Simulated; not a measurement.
# GeAsH₂ (doublet): from a generated start to a stationary point

Where does this start of GeAsH₂ (doublet) end when it is relaxed?

The runs use an electronic-structure code, Gaussian basis; UKS PBE0/def2-TZVP.

## Step 1: Starting geometry

4 atoms, charge 0, spin multiplicity 2.

Atoms are counted from 1 here; the program's logs count them from 0.

Bond lengths: Ge1–As2 2.408 Å, Ge1–H3 1.633 Å, As2–H4 1.523 Å. Angles: As2–Ge1–H3 90.3°, Ge1–As2–H4 91.7°.

Coordinates:

```xyz
4
charge 0, multiplicity 2
Ge   -1.1713   -0.3498   -0.0022
As    1.1361    0.3377    0.0021
H    -1.6470    1.2126   -0.0020
H     1.6129   -1.1083    0.0020
```

The start was built by rule and, where that kept it together, relaxed with GFN2-xTB. Sticks and bond lists go by distance. No spin-orbit coupling is included. 

## Step 2: Relaxation

in.yaml reads:

```yaml
crystal:
  periodic: [false, false, false]
  atoms:
    - {symbol: Ge, position_ang: [-1.171295, -0.349774, -0.002181]}
    - {symbol: As, position_ang: [1.136085, 0.337719, 0.002114]}
    - {symbol: H, position_ang: [-1.647004, 1.212580, -0.001964]}
    - {symbol: H, position_ang: [1.612891, -1.108283, 0.001974]}
basis:
  gaussian: {orbitals: def2-TZVP}
magnetization: {spin_polarized: true, initial_magnetization: 1}
hamiltonian: {xc: pbe0}
relax: {f_tol: 0.004, max_steps: 80}
```

Started as:

```sh
$ dft run in.yaml --threads 1 --pin off --events-out ev --progress --plain --max-ram 2176MiB
```

The program printed, shortened:

```text
Functional definition: PBE0
  name "PBE0"
  cite "Adamo & Barone, J. Chem. Phys. 110, 6158 (1999) doi:10.1063/1.478522"
  cite "Perdew, Burke & Ernzerhof, Phys. Rev. Lett. 77, 3865 (1996) doi:10.1103/PhysRevLett.77.3865"
  parent pbe
[...]
779 factors; integrals over basis functions are off by at most 2.0e-4 eV
[...]
mean field -117376.01272746 eV, -4313.4889074151 hartree, gradient 8.3e-9 eV, S^2 0.753961; 3 other end points of the search recorded, 0 dependent functions left out
[...]
reference -117376.01275034 eV, -4313.4889082560 hartree; 34, 33 occupied and 74, 75 virtual orbitals, 779 factors
relax step   1: F+E_penalty+E_count = -117376.01272746 eV  Δ(F+E_penalty+E_count) = +0.000e0 eV  max|allowed force component| = 7.274e-1 eV/Å  Δτ_max = 0.0000 Å  (233 SCF iters, accepted)
[...]
relax step   5: F+E_penalty+E_count = -117376.04083700 eV  Δ(F+E_penalty+E_count) = -8.111e-5 eV  max|allowed force component| = 1.252e-2 eV/Å  Δτ_max = 0.0051 Å  (48 SCF iters, accepted)
[...]
relax step   6: F+E_penalty+E_count = -117376.04084395 eV  Δ(F+E_penalty+E_count) = -6.952e-6 eV  max|allowed force component| = 3.659e-4 eV/Å  Δτ_max = 0.0007 Å  (44 SCF iters, accepted)
779 factors; integrals over basis functions are off by at most 2.1e-4 eV
[...]
mean field -117376.04084395 eV, -4313.4899406771 hartree, gradient 1.5e-6 eV, S^2 0.754098; 3 other end points of the search recorded, 0 dependent functions left out
[...]
reference -117376.04086707 eV, -4313.4899415268 hartree; 34, 33 occupied and 74, 75 virtual orbitals, 779 factors
Total energy: -117376.04086707 eV, -4313.4899415268 hartree
Atom 0 at    -1.224815    -0.335129    -0.002261 Å, force    -0.000038    -0.000366    -0.000000 eV/Å
Atom 1 at     1.150436     0.334056     0.002136 Å, force     0.000286    -0.000043     0.000000 eV/Å
Atom 2 at    -1.645766     1.206132    -0.001966 Å, force    -0.000189     0.000342    -0.000000 eV/Å
Atom 3 at     1.650821    -1.112817     0.002034 Å, force    -0.000059     0.000067    -0.000000 eV/Å
Dipole moment:    -0.022386    -0.074988    -0.000086 e Å
```

It took 1.7 min on 1 thread of Intel Xeon Platinum 8259CL at 2.50GHz, shared host; peak memory 0.38 GiB.

The steps of the relaxation:

| step | energy from step 1 (eV) | largest force component (eV/Å) |
| --- | --- | --- |
| 1 | 0.0000 | 0.7274 |
| 2 | -0.0208 | 0.1440 |
| 3 | -0.0253 | 0.1222 |
| 4 | -0.0280 | 0.0122 |
| 5 | -0.0281 | 0.0125 |
| 6 | -0.0281 | 0.0004 |

Bonds that changed most:

| bond | before (Å) | after (Å) | change (Å) |
| --- | --- | --- | --- |
| Ge1–As2 | 2.408 | 2.468 | +0.060 |
| Ge1–H3 | 1.633 | 1.598 | -0.035 |
| As2–H4 | 1.523 | 1.531 | +0.008 |

Mulliken charges at the end point, from the report:

```
atom  value (e)
 Ge1       0.12
 As2      -0.17
  H3      -0.01
  H4       0.06
```

At the end: Bond lengths: Ge1–As2 2.468 Å, Ge1–H3 1.598 Å, As2–H4 1.531 Å. Angles: As2–Ge1–H3 89.5°, Ge1–As2–H4 93.3°.

## Step 3: What came out

| quantity | value |
| --- | --- |
| steps | 6 |
| energy gained | 0.028 eV |
| shift from the start (rms) | 0.035 Å |
| total energy | -117376.0409 eV |
| dipole moment | 0.38 D |
| ⟨S²⟩ | 0.754 |

What this shows: The bonds of the start are those of the end. Ge1–As2 went from 2.408 to 2.468 Å. No vibrations were run, so this is a stationary point, not a proven minimum, and this spin need not be the ground state's.
